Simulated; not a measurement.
# GeH₄+ (doublet): PBE, BLYP, r2SCAN, B97M-V, PBE0, B3LYP, wB97M-V, B2PLYP over vertical gaps between states, def2-QZVPP

Aim: run GeH₄+ (doublet) with these functionals over vertical gaps between states, and hold them against the top wave-function level at the same points.

Method: def2-QZVPP, all electrons in the functionals, frozen cores in the correlation of double hybrids and RPA; program: unnamed code, Gaussian basis.

Plan: PBE, BLYP, r2SCAN, B97M-V, PBE0, B3LYP, wB97M-V, B2PLYP, at charge 1, doublet; charge 1, quartet.

4 further runs of the same task are left out: 4 set aside as unsound or not needed.

### Step 1. The geometry

The geometry is a PBE0/def2-TZVP stationary point (not a proven minimum). No spin-orbit coupling is included. The filled d shell of Ge may be among the frozen orbitals whatever the setting's name suggests; the logs give the count.

5 atoms, charge 1, spin multiplicity 2.

Atoms are counted from 1 here; the program's logs count them from 0.

Bond lengths: Ge1–H2 1.565 Å, Ge1–H3 1.565 Å, Ge1–H4 1.565 Å, Ge1–H5 1.565 Å. Angles: H2–Ge1–H3 97.5°, H2–Ge1–H4 97.5°, H2–Ge1–H5 137.7°, H3–Ge1–H4 137.7°, H3–Ge1–H5 97.5°, H4–Ge1–H5 97.5°.

No dispersion term is added; B97M-V, wB97M-V hold VV10 nonlocal correlation. B3LYP takes the VWN-RPA correlation.

The geometry shown and the zero of energy belong to the point charge 1, doublet. The yardstick, RCCSD(T), and other wave-function levels (R restricted, U unrestricted, valence and pair active spaces) come from earlier runs.

### Step 2. PBE, charge 1, doublet

File in.yaml:

```yaml
crystal:
  periodic: [false, false, false]
  atoms:
    - {symbol: Ge, position_ang: [0.000000, 0.000000, 0.000000]}
    - {symbol: H, position_ang: [0.561303, 1.033925, 1.032591]}
    - {symbol: H, position_ang: [-0.569863, -1.029690, 1.032135]}
    - {symbol: H, position_ang: [-0.559224, 1.030817, -1.036818]}
    - {symbol: H, position_ang: [0.567783, -1.035053, -1.027908]}
basis:
  gaussian: {orbitals: "def2-QZVPP.json"}
total_charge: 1
magnetization: {spin_polarized: true, initial_magnetization: 1}
hamiltonian: {xc: {name: PBE}}
output: {orbitals: {seedname: orbitals}}
```

Command:

```console
$ dft run in.yaml --threads 2 --pin off --events-out ev --progress --plain --max-ram 24576MiB --backend cuda --devices 0, --max-vram 18GiB
```

The log of the run:

```text
Functional definition: PBE
  name "PBE"
  cite "Perdew, Burke & Ernzerhof, Phys. Rev. Lett. 77, 3865 (1996) doi:10.1103/PhysRevLett.77.3865"
  parent pbe
  parameter kappa = 0.804
  parameter beta = 0.06672455060314922
  exchange = pbe_x(kappa = kappa, mu = beta*pi^2/3)
  correlation = pbe_c(beta = beta)
765 factors; their error is unknown
mean field evaluation 1: about -56563.4563 eV, gradient 1.3e1 eV
mean field evaluation 2: about -56564.0696 eV, gradient 8.0e0 eV
mean field evaluation 4: about -56564.2147 eV, gradient 5.5e-1 eV
mean field evaluation 8: about -56564.2076 eV, gradient 1.0e-1 eV
mean field evaluation 16: about -56564.2076 eV, gradient 6.4e-6 eV
mean field -56564.20763964 eV, -2078.6962901597 hartree, gradient 4.4e-6 eV, S^2 0.753600; 0 other end points of the search recorded, 0 dependent functions left out
reference -56564.20768324 eV, -2078.6962917620 hartree; 18, 17 occupied and 191, 192 virtual orbitals, 765 factors
Total energy: -56564.20768324 eV, -2078.6962917620 hartree
```

Run time: 3.7 s. Hardware: 1 × H100 (card shared with other runs) with 2 threads of AMD EPYC 7R13, shared host; peak host memory 0.79 GiB.

From the report: ⟨S²⟩ of the determinant 0.754 (pure doublet: 0.75).

### Step 3. PBE, charge 1, quartet

Changes to in.yaml since step 2:

```diff
@@ -11,3 +11,3 @@
 total_charge: 1
-magnetization: {spin_polarized: true, initial_magnetization: 1}
+magnetization: {spin_polarized: true, initial_magnetization: 3}
 hamiltonian: {xc: {name: PBE}}
```

Launched as before.

The log of the run:

```text
Functional definition: PBE
  name "PBE"
  cite "Perdew, Burke & Ernzerhof, Phys. Rev. Lett. 77, 3865 (1996) doi:10.1103/PhysRevLett.77.3865"
  parent pbe
  parameter kappa = 0.804
  parameter beta = 0.06672455060314922
  exchange = pbe_x(kappa = kappa, mu = beta*pi^2/3)
  correlation = pbe_c(beta = beta)
765 factors; their error is unknown
mean field evaluation 1: about -56556.4609 eV, gradient 1.3e1 eV
mean field evaluation 2: about -56553.5146 eV, gradient 2.2e1 eV
mean field evaluation 4: about -56557.5088 eV, gradient 2.9e0 eV
mean field evaluation 8: about -56557.6330 eV, gradient 5.2e-2 eV
mean field evaluation 16: about -56557.6250 eV, gradient 1.7e-5 eV
mean field evaluation 32: about -56557.6250 eV, gradient 7.4e-2 eV
mean field -56557.62497822 eV, -2078.4543818146 hartree, gradient 3.7e-6 eV, S^2 3.752225; 4 other end points of the search recorded, 0 dependent functions left out
reference -56557.62502747 eV, -2078.4543836245 hartree; 19, 16 occupied and 190, 193 virtual orbitals, 765 factors
Total energy: -56557.62502747 eV, -2078.4543836245 hartree
```

It took 8 s on 1 × H100 (card shared with other runs) with 2 threads of AMD EPYC 7R13, shared host; peak host memory 0.8 GiB.

From the report: ⟨S²⟩ of the determinant 3.752 (pure quartet: 3.75).

From charge 1, doublet: +6.583 eV.

### Step 4. BLYP, charge 1, doublet

Changes to in.yaml since step 3:

```diff
@@ -11,4 +11,3 @@
 total_charge: 1
-magnetization: {spin_polarized: true, initial_magnetization: 3}
-hamiltonian: {xc: {name: PBE}}
-output: {orbitals: {seedname: orbitals}}
+magnetization: {spin_polarized: true, initial_magnetization: 1}
+hamiltonian: {xc: {name: BLYP}}
```

Launched as before.

The log of the run:

```text
Functional definition: BLYP
  name "BLYP"
  cite "Becke, Phys. Rev. A 38, 3098 (1988) doi:10.1103/PhysRevA.38.3098"
  cite "Lee, Yang & Parr, Phys. Rev. B 37, 785 (1988) doi:10.1103/PhysRevB.37.785"
  parameter beta = 0.0042
  parameter a = 0.04918
  parameter b = 0.132
  parameter c = 0.2533
  parameter d = 0.349
  exchange = b88_x(beta = beta)
  correlation = lyp_c(a = a, b = b, c = c, d = d)
765 factors; their error is unknown
mean field evaluation 1: about -56573.5846 eV, gradient 1.4e1 eV
mean field evaluation 2: about -56574.2915 eV, gradient 9.7e0 eV
mean field evaluation 4: about -56574.4844 eV, gradient 6.6e-1 eV
mean field evaluation 8: about -56574.4776 eV, gradient 1.5e-3 eV
mean field -56574.47755811 eV, -2079.0737027025 hartree, gradient 1.8e-5 eV, S^2 0.754199; 0 other end points of the search recorded, 0 dependent functions left out
reference -56574.47786158 eV, -2079.0737138546 hartree; 18, 17 occupied and 191, 192 virtual orbitals, 765 factors
Total energy: -56574.47786158 eV, -2079.0737138546 hartree
```

Run time: 4.3 s. Hardware: 1 × H100 (card shared with other runs) with 2 threads of AMD EPYC 7R13, shared host; peak host memory 0.79 GiB.

From the report: ⟨S²⟩ of the determinant 0.754 (pure doublet: 0.75).

### Step 5. BLYP, charge 1, quartet

Changes to in.yaml since step 4:

```diff
@@ -11,3 +11,3 @@
 total_charge: 1
-magnetization: {spin_polarized: true, initial_magnetization: 1}
+magnetization: {spin_polarized: true, initial_magnetization: 3}
 hamiltonian: {xc: {name: BLYP}}
```

The command is unchanged.

The log of the run, cut to the lines that bear on the results:

```text
Functional definition: BLYP
  name "BLYP"
  cite "Becke, Phys. Rev. A 38, 3098 (1988) doi:10.1103/PhysRevA.38.3098"
  cite "Lee, Yang & Parr, Phys. Rev. B 37, 785 (1988) doi:10.1103/PhysRevB.37.785"
[...]
765 factors; their error is unknown
[...]
mean field -56567.72984823 eV, -2078.8257289379 hartree, gradient 1.9e-6 eV, S^2 3.752575; 5 other end points of the search recorded, 0 dependent functions left out
reference -56567.73016316 eV, -2078.8257405115 hartree; 19, 16 occupied and 190, 193 virtual orbitals, 765 factors
Total energy: -56567.73016316 eV, -2078.8257405115 hartree
```

Run time: 9 s. Hardware: 1 × H100 (card shared with other runs) with 2 threads of AMD EPYC 7R13, shared host; peak host memory 0.79 GiB.

From the report: ⟨S²⟩ of the determinant 3.753 (pure quartet: 3.75).

From charge 1, doublet: +6.748 eV.

### Step 6. r2SCAN, charge 1, doublet

Changes to in.yaml since step 5:

```diff
@@ -11,3 +11,3 @@
 total_charge: 1
-magnetization: {spin_polarized: true, initial_magnetization: 3}
-hamiltonian: {xc: {name: BLYP}}
+magnetization: {spin_polarized: true, initial_magnetization: 1}
+hamiltonian: {xc: {name: r2SCAN}}
```

The command is unchanged.

The log of the run:

```text
Functional definition: r2SCAN
  name "r2SCAN"
  cite "Furness, Kaplan, Ning, Perdew & Sun, J. Phys. Chem. Lett. 11, 8208 (2020) doi:10.1021/acs.jpclett.0c02405"
  cite "Furness, Kaplan, Ning, Perdew & Sun, J. Phys. Chem. Lett. 11, 9248 (2020) doi:10.1021/acs.jpclett.0c03077"
  parent r2scan
  parameter k0 = 0.174
  parameter k1 = 0.065
  parameter a1 = 4.9479
  exchange = r2scan_x(k0 = k0, k1 = k1, a1 = a1)
  correlation = r2scan_c
765 factors; their error is unknown
mean field evaluation 1: about -56572.0404 eV, gradient 9.8e0 eV
mean field evaluation 2: about -56572.4858 eV, gradient 4.0e0 eV
mean field evaluation 4: about -56572.5760 eV, gradient 7.7e-1 eV
mean field evaluation 8: about -56572.5706 eV, gradient 1.1e-1 eV
mean field evaluation 16: about -56572.5706 eV, gradient 1.7e-5 eV
mean field -56572.57063430 eV, -2079.0036245449 hartree, gradient 1.7e-5 eV, S^2 0.760071; 0 other end points of the search recorded, 0 dependent functions left out
reference -56572.57065016 eV, -2079.0036251278 hartree; 18, 17 occupied and 191, 192 virtual orbitals, 765 factors
Total energy: -56572.57065016 eV, -2079.0036251278 hartree
```

Wall time 4.7 s (1 × H100 (card shared with other runs) with 2 threads of AMD EPYC 7R13, shared host); peak host memory 0.82 GiB.

From the report: ⟨S²⟩ of the determinant 0.760 (pure doublet: 0.75).

### Step 7. r2SCAN, charge 1, quartet

Changes to in.yaml since step 6:

```diff
@@ -11,3 +11,3 @@
 total_charge: 1
-magnetization: {spin_polarized: true, initial_magnetization: 1}
+magnetization: {spin_polarized: true, initial_magnetization: 3}
 hamiltonian: {xc: {name: r2SCAN}}
```

Launched as before.

The log of the run, cut to the lines that bear on the results:

```text
Functional definition: r2SCAN
  name "r2SCAN"
  cite "Furness, Kaplan, Ning, Perdew & Sun, J. Phys. Chem. Lett. 11, 8208 (2020) doi:10.1021/acs.jpclett.0c02405"
  cite "Furness, Kaplan, Ning, Perdew & Sun, J. Phys. Chem. Lett. 11, 9248 (2020) doi:10.1021/acs.jpclett.0c03077"
  parent r2scan
[...]
765 factors; their error is unknown
[...]
mean field -56566.03516700 eV, -2078.7634505516 hartree, gradient 6.2e-6 eV, S^2 3.753867; 3 other end points of the search recorded, 0 dependent functions left out
reference -56566.03518542 eV, -2078.7634512284 hartree; 19, 16 occupied and 190, 193 virtual orbitals, 765 factors
Total energy: -56566.03518542 eV, -2078.7634512284 hartree
```

Wall time 11 s (1 × H100 (card shared with other runs) with 2 threads of AMD EPYC 7R13, shared host); peak host memory 0.82 GiB.

From the report: ⟨S²⟩ of the determinant 3.754 (pure quartet: 3.75).

From charge 1, doublet: +6.535 eV.

### Step 8. B97M-V, charge 1, doublet

Changes to in.yaml since step 7:

```diff
@@ -11,3 +11,3 @@
 total_charge: 1
-magnetization: {spin_polarized: true, initial_magnetization: 3}
-hamiltonian: {xc: {name: r2SCAN}}
+magnetization: {spin_polarized: true, initial_magnetization: 1}
+hamiltonian: {xc: {name: B97M-V}}
```

Launched as before.

The log of the run, cut to the lines that bear on the results:

```text
Functional definition: B97M-V
  name "B97M-V"
  cite "Mardirossian & Head-Gordon, J. Chem. Phys. 142, 074111 (2015) doi:10.1063/1.4907719"
  cite "Becke, J. Chem. Phys. 107, 8554 (1997) doi:10.1063/1.475007"
  cite "Vydrov & Van Voorhis, J. Chem. Phys. 133, 244103 (2010) doi:10.1063/1.3521275"
  # Of w^i u^j: cxij and so on, Table III.
[...]
  gx(w, u) = cx00 + cx01*u + cx02*u^2 + (cx10 + cx11*u)*w
  gss(w, u) = css00 + css02*u^2 + css10*w + (css32*w^3 + css42*w^4)*u^2
  gos(w, u) = cos00 + cos01*u + cos03*u^3 + cos10*w + cos32*w^3*u^2
[...]
      + integral(e_c_pw_mod_opposite_spin*gos(b97_w_opposite, b97_u_opposite)) + vv10(b, c)
765 factors; their error is unknown
[...]
mean field -56562.24615048 eV, -2078.6242067628 hartree, gradient 3.5e-5 eV, S^2 0.754077; 0 other end points of the search recorded, 0 dependent functions left out
reference -56562.24621251 eV, -2078.6242090421 hartree; 18, 17 occupied and 191, 192 virtual orbitals, 765 factors
Total energy: -56562.24621251 eV, -2078.6242090421 hartree
```

Run time: 6 s. Hardware: 1 × H100 (card shared with other runs) with 2 threads of AMD EPYC 7R13, shared host; peak host memory 0.86 GiB.

From the report: ⟨S²⟩ of the determinant 0.754 (pure doublet: 0.75).

### Step 9. B97M-V, charge 1, quartet

Changes to in.yaml since step 8:

```diff
@@ -11,3 +11,3 @@
 total_charge: 1
-magnetization: {spin_polarized: true, initial_magnetization: 1}
+magnetization: {spin_polarized: true, initial_magnetization: 3}
 hamiltonian: {xc: {name: B97M-V}}
```

Same command.

The log of the run, cut to the lines that bear on the results:

```text
Functional definition: B97M-V
  name "B97M-V"
  cite "Mardirossian & Head-Gordon, J. Chem. Phys. 142, 074111 (2015) doi:10.1063/1.4907719"
  cite "Becke, J. Chem. Phys. 107, 8554 (1997) doi:10.1063/1.475007"
  cite "Vydrov & Van Voorhis, J. Chem. Phys. 133, 244103 (2010) doi:10.1063/1.3521275"
  # Of w^i u^j: cxij and so on, Table III.
[...]
  gx(w, u) = cx00 + cx01*u + cx02*u^2 + (cx10 + cx11*u)*w
  gss(w, u) = css00 + css02*u^2 + css10*w + (css32*w^3 + css42*w^4)*u^2
  gos(w, u) = cos00 + cos01*u + cos03*u^3 + cos10*w + cos32*w^3*u^2
[...]
      + integral(e_c_pw_mod_opposite_spin*gos(b97_w_opposite, b97_u_opposite)) + vv10(b, c)
765 factors; their error is unknown
[...]
mean field -56555.24197603 eV, -2078.3668080991 hartree, gradient 3.5e-5 eV, S^2 3.752217; 4 other end points of the search recorded, 0 dependent functions left out
reference -56555.24204605 eV, -2078.3668106723 hartree; 19, 16 occupied and 190, 193 virtual orbitals, 765 factors
Total energy: -56555.24204605 eV, -2078.3668106723 hartree
```

Wall time 16 s (1 × H100 (card shared with other runs) with 2 threads of AMD EPYC 7R13, shared host); peak host memory 0.87 GiB.

From the report: ⟨S²⟩ of the determinant 3.752 (pure quartet: 3.75).

From charge 1, doublet: +7.004 eV.

### Step 10. PBE0, charge 1, doublet

Changes to in.yaml since step 9:

```diff
@@ -11,3 +11,4 @@
 total_charge: 1
-magnetization: {spin_polarized: true, initial_magnetization: 3}
-hamiltonian: {xc: {name: B97M-V}}
+magnetization: {spin_polarized: true, initial_magnetization: 1}
+hamiltonian: {xc: {name: PBE0}}
+output: {orbitals: {seedname: orbitals}}
```

Same command.

The log of the run:

```text
Functional definition: PBE0
  name "PBE0"
  cite "Adamo & Barone, J. Chem. Phys. 110, 6158 (1999) doi:10.1063/1.478522"
  cite "Perdew, Burke & Ernzerhof, Phys. Rev. Lett. 77, 3865 (1996) doi:10.1103/PhysRevLett.77.3865"
  parent pbe
  parameter a = 0.25
  parameter kappa = 0.804
  parameter beta = 0.06672455060314922
  exchange = (1 - a)*pbe_x(kappa = kappa, mu = beta*pi^2/3) + a*exact_x
  correlation = pbe_c(beta = beta)
812 factors; their error is unknown
mean field evaluation 1: about -56565.0548 eV, gradient 8.1e0 eV
mean field evaluation 2: about -56565.3546 eV, gradient 2.6e0 eV
mean field evaluation 4: about -56565.3938 eV, gradient 5.8e-1 eV
mean field evaluation 8: about -56565.5372 eV, gradient 4.3e-3 eV
mean field -56565.53717837 eV, -2078.7451498067 hartree, gradient 6.2e-5 eV, S^2 0.758592; 0 other end points of the search recorded, 0 dependent functions left out
reference -56565.53721038 eV, -2078.7451509832 hartree; 18, 17 occupied and 191, 192 virtual orbitals, 812 factors
Total energy: -56565.53721038 eV, -2078.7451509832 hartree
```

Wall time 6 s (1 × H100 (card shared with other runs) with 2 threads of AMD EPYC 7R13, shared host); peak host memory 0.81 GiB.

From the report: ⟨S²⟩ of the determinant 0.759 (pure doublet: 0.75).

### Step 11. PBE0, charge 1, quartet

Changes to in.yaml since step 10:

```diff
@@ -11,3 +11,3 @@
 total_charge: 1
-magnetization: {spin_polarized: true, initial_magnetization: 1}
+magnetization: {spin_polarized: true, initial_magnetization: 3}
 hamiltonian: {xc: {name: PBE0}}
```

Launched as before.

The log of the run:

```text
Functional definition: PBE0
  name "PBE0"
  cite "Adamo & Barone, J. Chem. Phys. 110, 6158 (1999) doi:10.1063/1.478522"
  cite "Perdew, Burke & Ernzerhof, Phys. Rev. Lett. 77, 3865 (1996) doi:10.1103/PhysRevLett.77.3865"
  parent pbe
  parameter a = 0.25
  parameter kappa = 0.804
  parameter beta = 0.06672455060314922
  exchange = (1 - a)*pbe_x(kappa = kappa, mu = beta*pi^2/3) + a*exact_x
  correlation = pbe_c(beta = beta)
812 factors; their error is unknown
mean field evaluation 1: about -56557.9849 eV, gradient 9.8e0 eV
mean field evaluation 2: about -56558.5742 eV, gradient 7.0e0 eV
mean field evaluation 4: about -56558.8436 eV, gradient 6.9e-1 eV
mean field evaluation 8: about -56559.0027 eV, gradient 3.0e-1 eV
mean field evaluation 16: about -56558.2775 eV, gradient 6.4e0 eV
mean field -56559.00277885 eV, -2078.5050150536 hartree, gradient 2.5e-5 eV, S^2 3.752960; 1 other end points of the search recorded, 0 dependent functions left out
reference -56559.00281559 eV, -2078.5050164040 hartree; 19, 16 occupied and 190, 193 virtual orbitals, 812 factors
Total energy: -56559.00281559 eV, -2078.5050164040 hartree
```

Run time: 6 s. Hardware: 1 × H100 (card shared with other runs) with 2 threads of AMD EPYC 7R13, shared host; peak host memory 0.8 GiB.

From the report: ⟨S²⟩ of the determinant 3.753 (pure quartet: 3.75).

From charge 1, doublet: +6.534 eV.

### Step 12. B3LYP, charge 1, doublet

Changes to in.yaml since step 11:

```diff
@@ -11,4 +11,3 @@
 total_charge: 1
-magnetization: {spin_polarized: true, initial_magnetization: 3}
-hamiltonian: {xc: {name: PBE0}}
-output: {orbitals: {seedname: orbitals}}
+magnetization: {spin_polarized: true, initial_magnetization: 1}
+hamiltonian: {xc: {name: B3LYP}}
```

Launched as before.

The log of the run, cut to the lines that bear on the results:

```text
Functional definition: B3LYP
  name "B3LYP"
  cite "Stephens, Devlin, Chabalowski & Frisch, J. Phys. Chem. 98, 11623 (1994) doi:10.1021/j100096a001"
  cite "Becke, Phys. Rev. A 38, 3098 (1988) doi:10.1103/PhysRevA.38.3098"
  cite "Lee, Yang & Parr, Phys. Rev. B 37, 785 (1988) doi:10.1103/PhysRevB.37.785"
  cite "Vosko, Wilk & Nusair, Can. J. Phys. 58, 1200 (1980) doi:10.1139/p80-159"
[...]
812 factors; their error is unknown
[...]
mean field -56574.33207128 eV, -2079.0683561601 hartree, gradient 8.4e-6 eV, S^2 0.757520; 0 other end points of the search recorded, 0 dependent functions left out
reference -56574.33229702 eV, -2079.0683644557 hartree; 18, 17 occupied and 191, 192 virtual orbitals, 812 factors
Total energy: -56574.33229702 eV, -2079.0683644557 hartree
```

It took 4 s on 1 × H100 (card shared with other runs) with 2 threads of AMD EPYC 7R13, shared host; peak host memory 0.81 GiB.

From the report: ⟨S²⟩ of the determinant 0.758 (pure doublet: 0.75).

### Step 13. B3LYP, charge 1, quartet

Changes to in.yaml since step 12:

```diff
@@ -11,3 +11,3 @@
 total_charge: 1
-magnetization: {spin_polarized: true, initial_magnetization: 1}
+magnetization: {spin_polarized: true, initial_magnetization: 3}
 hamiltonian: {xc: {name: B3LYP}}
```

Launched as before.

The log of the run, cut to the lines that bear on the results:

```text
Functional definition: B3LYP
  name "B3LYP"
  cite "Stephens, Devlin, Chabalowski & Frisch, J. Phys. Chem. 98, 11623 (1994) doi:10.1021/j100096a001"
  cite "Becke, Phys. Rev. A 38, 3098 (1988) doi:10.1103/PhysRevA.38.3098"
  cite "Lee, Yang & Parr, Phys. Rev. B 37, 785 (1988) doi:10.1103/PhysRevB.37.785"
  cite "Vosko, Wilk & Nusair, Can. J. Phys. 58, 1200 (1980) doi:10.1139/p80-159"
[...]
812 factors; their error is unknown
[...]
mean field -56567.59295612 eV, -2078.8206982459 hartree, gradient 1.6e-5 eV, S^2 3.753253; 1 other end points of the search recorded, 0 dependent functions left out
reference -56567.59319064 eV, -2078.8207068643 hartree; 19, 16 occupied and 190, 193 virtual orbitals, 812 factors
Total energy: -56567.59319064 eV, -2078.8207068643 hartree
```

Wall time 5.5 s (1 × H100 (card shared with other runs) with 2 threads of AMD EPYC 7R13, shared host); peak host memory 0.81 GiB.

From the report: ⟨S²⟩ of the determinant 3.753 (pure quartet: 3.75).

From charge 1, doublet: +6.739 eV.

### Step 14. wB97M-V, charge 1, doublet

Changes to in.yaml since step 13:

```diff
@@ -11,3 +11,4 @@
 total_charge: 1
-magnetization: {spin_polarized: true, initial_magnetization: 3}
-hamiltonian: {xc: {name: B3LYP}}
+magnetization: {spin_polarized: true, initial_magnetization: 1}
+hamiltonian: {xc: {name: wB97M-V}}
+output: {orbitals: {seedname: orbitals}}
```

Launched as before.

The log of the run, cut to the lines that bear on the results:

```text
Functional definition: wB97M-V
  name "wB97M-V"
  cite "Mardirossian & Head-Gordon, J. Chem. Phys. 144, 214110 (2016) doi:10.1063/1.4952647"
  cite "Becke, J. Chem. Phys. 107, 8554 (1997) doi:10.1063/1.475007"
  cite "Vydrov & Van Voorhis, J. Chem. Phys. 133, 244103 (2010) doi:10.1063/1.3521275"
  # Of w^i u^j: cxij and so on, Table III.
[...]
  gx(w, u) = 1 - cx + cx01*u + cx10*w
  gss(w, u) = css00 + css04*u^4 + css10*w + css20*w^2 + css43*w^4*u^3
  gos(w, u) = cos00 + cos10*w + (cos20 + cos21*u)*w^2 + (cos60 + cos61*u)*w^6
[...]
      + integral(e_c_pw_mod_opposite_spin*gos(b97_w_opposite, b97_u_opposite)) + vv10(b, c)
800 factors; their error is unknown
185 factors; integrals over basis functions are off by at most 7.7e-6 eV
[...]
mean field -56568.95668954 eV, -2078.8708145246 hartree, gradient 2.6e-5 eV, S^2 0.757193; 0 other end points of the search recorded, 0 dependent functions left out
reference -56568.95673930 eV, -2078.8708163531 hartree; 18, 17 occupied and 191, 192 virtual orbitals, 800 factors
Total energy: -56568.95673930 eV, -2078.8708163531 hartree
```

It took 3.7 s on 1 × H100 (card shared with other runs) with 2 threads of AMD EPYC 7R13, shared host; peak host memory 0.89 GiB.

From the report: ⟨S²⟩ of the determinant 0.757 (pure doublet: 0.75).

[end of part 1 of 2]
